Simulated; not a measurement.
Molecular dynamics of Cs₂PtBr₆

The input (input.yaml):

```yaml
accuracy: low
crystal:
  lattice:
    - [10.815597, 0.0, 0.0]
    - [0.0, 10.815597, 0.0]
    - [0.0, 0.0, 10.815597]
  atoms:
    - { symbol: Cs, position: [0.77069129, 0.77685733, 0.71138069] }
    - { symbol: Cs, position: [0.2147164, 0.25641744, 0.23275614] }
    - { symbol: Pt, position: [-0.01882348, -0.03647468, -0.03017524] }
    - { symbol: Br, position: [0.4777176, 0.76778188, 0.48452657] }
    - { symbol: Br, position: [0.49678669, 0.53417247, 0.25408903] }
    - { symbol: Br, position: [0.48693646, 0.54014628, 0.76562489] }
    - { symbol: Br, position: [0.51891359, 0.22625042, 0.49058307] }
    - { symbol: Br, position: [0.81120886, 0.45004049, 0.48809403] }
    - { symbol: Br, position: [0.25227176, 0.52373552, 0.47641885] }
    - { symbol: Cs, position: [0.28362002, 0.24855689, 0.73557278] }
    - { symbol: Cs, position: [0.73834436, 0.78962795, 0.29743952] }
    - { symbol: Pt, position: [0.51553258, 0.50006181, 0.03672733] }
    - { symbol: Br, position: [0.04342249, 0.27943403, 0.49731667] }
    - { symbol: Br, position: [-0.0251148, -0.01345802, 0.21500103] }
    - { symbol: Br, position: [0.01399306, -0.05703501, 0.72957456] }
    - { symbol: Br, position: [0.01125039, 0.73050793, 0.49466648] }
    - { symbol: Br, position: [0.21588809, -0.00397247, 0.4836607] }
    - { symbol: Br, position: [0.72482105, 0.03378753, 0.55569998] }
    - { symbol: Cs, position: [0.22467126, 0.7532478, 0.21465811] }
    - { symbol: Cs, position: [0.75107584, 0.29645718, 0.79498675] }
    - { symbol: Pt, position: [0.47399027, 0.01247041, 0.50509856] }
    - { symbol: Br, position: [-0.04909231, 0.74143942, -0.03498651] }
    - { symbol: Br, position: [0.00284528, 0.44384144, 0.73027784] }
    - { symbol: Br, position: [0.01032751, 0.51175581, 0.26880883] }
    - { symbol: Br, position: [-0.00514168, 0.23936291, 0.01063692] }
    - { symbol: Br, position: [0.27323572, 0.51450199, 0.00900654] }
    - { symbol: Br, position: [0.75492237, 0.44385504, 0.07441403] }
    - { symbol: Cs, position: [0.7908997, 0.22943325, 0.29227194] }
    - { symbol: Cs, position: [0.22592648, 0.69973702, 0.73869115] }
    - { symbol: Pt, position: [0.0308923, 0.51060127, 0.49643247] }
    - { symbol: Br, position: [0.5199659, 0.27832484, 0.00903464] }
    - { symbol: Br, position: [0.44137042, 0.01128988, 0.71509494] }
    - { symbol: Br, position: [0.54513062, 0.00694198, 0.27603598] }
    - { symbol: Br, position: [0.50737757, 0.76161987, 0.03402014] }
    - { symbol: Br, position: [0.7647924, 0.00654992, -0.07653662] }
    - { symbol: Br, position: [0.20237584, -0.0220246, -0.00033294] }
basis:
  ecutwfc: 420.0
kpoints:
  mp_grid: { grid: [1, 1, 1] }
hamiltonian:
  xc: pbe
scf:
  occupations: { method: fermi_dirac, width: 0.05 }
  lower_state_search: "off"
md:
  timestep: 3
  n_steps: 400
  ensemble: nve
  temperature: 2400.0
  initial_velocities: maxwell_boltzmann
  seed: 176631
```

Launched with:

```bash
$ dft run input.yaml --threads 4 --pin off --max-ram 10240MiB --backend cpu --events-out ev --progress --plain --runs-dir out
```

It goes on from the last frame of an earlier run, with new velocities.

Output, in part (step lines):

```
md step     0: t =     0.00 fs  T =  2400.0 K  F+E_penalty+E_count = -162284.77166193 eV  E_kin = 10.857840 eV  conserved = -162273.91382202 eV  (12 SCF iters)
md step     1: t =     3.00 fs  T =  2388.9 K  F+E_penalty+E_count = -162284.72157597 eV  E_kin = 10.807725 eV  conserved = -162273.91385049 eV  (9 SCF iters)
md step     2: t =     6.00 fs  T =  2367.2 K  F+E_penalty+E_count = -162284.62321532 eV  E_kin = 10.709643 eV  conserved = -162273.91357259 eV  (9 SCF iters)
md step     3: t =     9.00 fs  T =  2336.3 K  F+E_penalty+E_count = -162284.48246783 eV  E_kin = 10.569497 eV  conserved = -162273.91297113 eV  (9 SCF iters)
md step     4: t =    12.00 fs  T =  2298.4 K  F+E_penalty+E_count = -162284.31022950 eV  E_kin = 10.398129 eV  conserved = -162273.91210007 eV  (10 SCF iters)
md step     5: t =    15.00 fs  T =  2256.9 K  F+E_penalty+E_count = -162284.12143064 eV  E_kin = 10.210325 eV  conserved = -162273.91110591 eV  (5 SCF iters)
md step     6: t =    18.00 fs  T =  2215.4 K  F+E_penalty+E_count = -162283.93269630 eV  E_kin = 10.022483 eV  conserved = -162273.91021298 eV  (4 SCF iters)
md step     7: t =    21.00 fs  T =  2177.1 K  F+E_penalty+E_count = -162283.75897176 eV  E_kin = 9.849323 eV  conserved = -162273.90964891 eV  (4 SCF iters)
[... lines left out ...]
```

The steps, from the saved trajectory:

```json
{"time (fs)": "0", "T (K)": "2400", "potential energy less start (eV)": "0.000", "conserved less start (meV/atom)": "0.00"}
{"time (fs)": "39", "T (K)": "2045", "potential energy less start (eV)": "1.607", "conserved less start (meV/atom)": "0.06"}
{"time (fs)": "78", "T (K)": "2128", "potential energy less start (eV)": "1.233", "conserved less start (meV/atom)": "0.01"}
{"time (fs)": "117", "T (K)": "2030", "potential energy less start (eV)": "1.679", "conserved less start (meV/atom)": "0.12"}
{"time (fs)": "156", "T (K)": "2028", "potential energy less start (eV)": "1.686", "conserved less start (meV/atom)": "0.10"}
{"time (fs)": "195", "T (K)": "1745", "potential energy less start (eV)": "2.965", "conserved less start (meV/atom)": "0.09"}
{"time (fs)": "234", "T (K)": "1909", "potential energy less start (eV)": "2.222", "conserved less start (meV/atom)": "0.04"}
{"time (fs)": "273", "T (K)": "1743", "potential energy less start (eV)": "2.978", "conserved less start (meV/atom)": "0.19"}
{"time (fs)": "312", "T (K)": "2206", "potential energy less start (eV)": "0.881", "conserved less start (meV/atom)": "0.03"}
{"time (fs)": "351", "T (K)": "2105", "potential energy less start (eV)": "1.337", "conserved less start (meV/atom)": "0.12"}
{"time (fs)": "390", "T (K)": "2045", "potential energy less start (eV)": "1.610", "conserved less start (meV/atom)": "0.13"}
{"time (fs)": "429", "T (K)": "1810", "potential energy less start (eV)": "2.674", "conserved less start (meV/atom)": "0.16"}
{"time (fs)": "468", "T (K)": "1851", "potential energy less start (eV)": "2.486", "conserved less start (meV/atom)": "0.11"}
{"time (fs)": "507", "T (K)": "1577", "potential energy less start (eV)": "3.727", "conserved less start (meV/atom)": "0.07"}
{"time (fs)": "546", "T (K)": "1404", "potential energy less start (eV)": "4.511", "conserved less start (meV/atom)": "0.12"}
{"time (fs)": "585", "T (K)": "1532", "potential energy less start (eV)": "3.932", "conserved less start (meV/atom)": "0.18"}
{"time (fs)": "624", "T (K)": "2213", "potential energy less start (eV)": "0.848", "conserved less start (meV/atom)": "0.07"}
{"time (fs)": "663", "T (K)": "1968", "potential energy less start (eV)": "1.964", "conserved less start (meV/atom)": "0.21"}
{"time (fs)": "702", "T (K)": "2040", "potential energy less start (eV)": "1.633", "conserved less start (meV/atom)": "0.10"}
{"time (fs)": "741", "T (K)": "1932", "potential energy less start (eV)": "2.125", "conserved less start (meV/atom)": "0.15"}
{"time (fs)": "780", "T (K)": "2104", "potential energy less start (eV)": "1.342", "conserved less start (meV/atom)": "0.10"}
{"time (fs)": "819", "T (K)": "1880", "potential energy less start (eV)": "2.358", "conserved less start (meV/atom)": "0.18"}
{"time (fs)": "858", "T (K)": "1969", "potential energy less start (eV)": "1.953", "conserved less start (meV/atom)": "0.10"}
{"time (fs)": "897", "T (K)": "1868", "potential energy less start (eV)": "2.410", "conserved less start (meV/atom)": "0.11"}
{"time (fs)": "936", "T (K)": "1961", "potential energy less start (eV)": "1.989", "conserved less start (meV/atom)": "0.04"}
{"time (fs)": "975", "T (K)": "1799", "potential energy less start (eV)": "2.725", "conserved less start (meV/atom)": "0.12"}
{"time (fs)": "1014", "T (K)": "1850", "potential energy less start (eV)": "2.492", "conserved less start (meV/atom)": "0.10"}
{"time (fs)": "1053", "T (K)": "1809", "potential energy less start (eV)": "2.680", "conserved less start (meV/atom)": "0.12"}
{"time (fs)": "1092", "T (K)": "1838", "potential energy less start (eV)": "2.546", "conserved less start (meV/atom)": "0.05"}
{"time (fs)": "1131", "T (K)": "1472", "potential energy less start (eV)": "4.200", "conserved less start (meV/atom)": "0.08"}
{"time (fs)": "1170", "T (K)": "1321", "potential energy less start (eV)": "4.885", "conserved less start (meV/atom)": "0.15"}
```

All steps were run. The conserved energy stayed within 0.21 meV per atom of its start (net change 0.14 meV per atom), so the integration is sound. A run of 1.2 ps of so small a system gives no equilibrium averages. Limits of this set-up: coarse k mesh, low accuracy level.

Mean squared displacements from the first frame to the last, about the centre of mass: Cs 0.93 Å², Pt 0.43 Å², Br 1.22 Å².

Last frame:

```xyz
36
Lattice="10.8156 0.0000 0.0000 0.0000 10.8156 0.0000 0.0000 0.0000 10.8156" Properties=species:S:1:pos:R:3
Cs 7.860 8.113 7.922
Cs 2.786 1.928 2.952
Pt 0.005 0.106 -0.073
Br 5.608 8.693 4.747
Br 5.421 5.573 2.399
Br 5.575 5.800 8.319
Br 5.452 2.944 5.790
Br 8.250 4.876 4.688
Br 2.518 5.032 5.894
Cs 2.613 2.900 8.757
Cs 8.931 8.809 3.269
Pt 5.433 5.901 0.021
Br 0.214 2.300 4.913
Br 0.789 -0.755 2.094
Br -0.643 0.730 8.305
Br 0.040 7.898 5.460
Br 3.347 0.280 5.887
Br 8.298 0.170 5.633
Cs 2.300 6.772 3.169
Cs 7.757 3.411 8.693
Pt 5.717 -0.022 5.691
Br -0.290 8.718 -1.148
Br -0.062 5.654 7.770
Br -0.412 5.350 2.494
Br 0.223 2.908 0.644
Br 3.003 5.804 -0.440
Br 7.821 6.708 -0.083
Cs 7.996 2.625 2.675
Cs 2.832 7.978 7.340
Pt 0.184 4.841 5.194
Br 4.855 3.073 0.686
Br 5.433 -0.487 8.478
Br 5.220 -2.134 2.038
Br 4.359 8.400 -0.170
Br 8.234 0.365 0.152
Br 2.307 -0.187 -0.589
```

The run took 28 min on 4 threads of Intel(R) Xeon(R) Platinum 8259CL CPU @ 2.50GHz (Skylake/Cascade Lake), with other jobs on the host, peak memory 1.4 GiB.
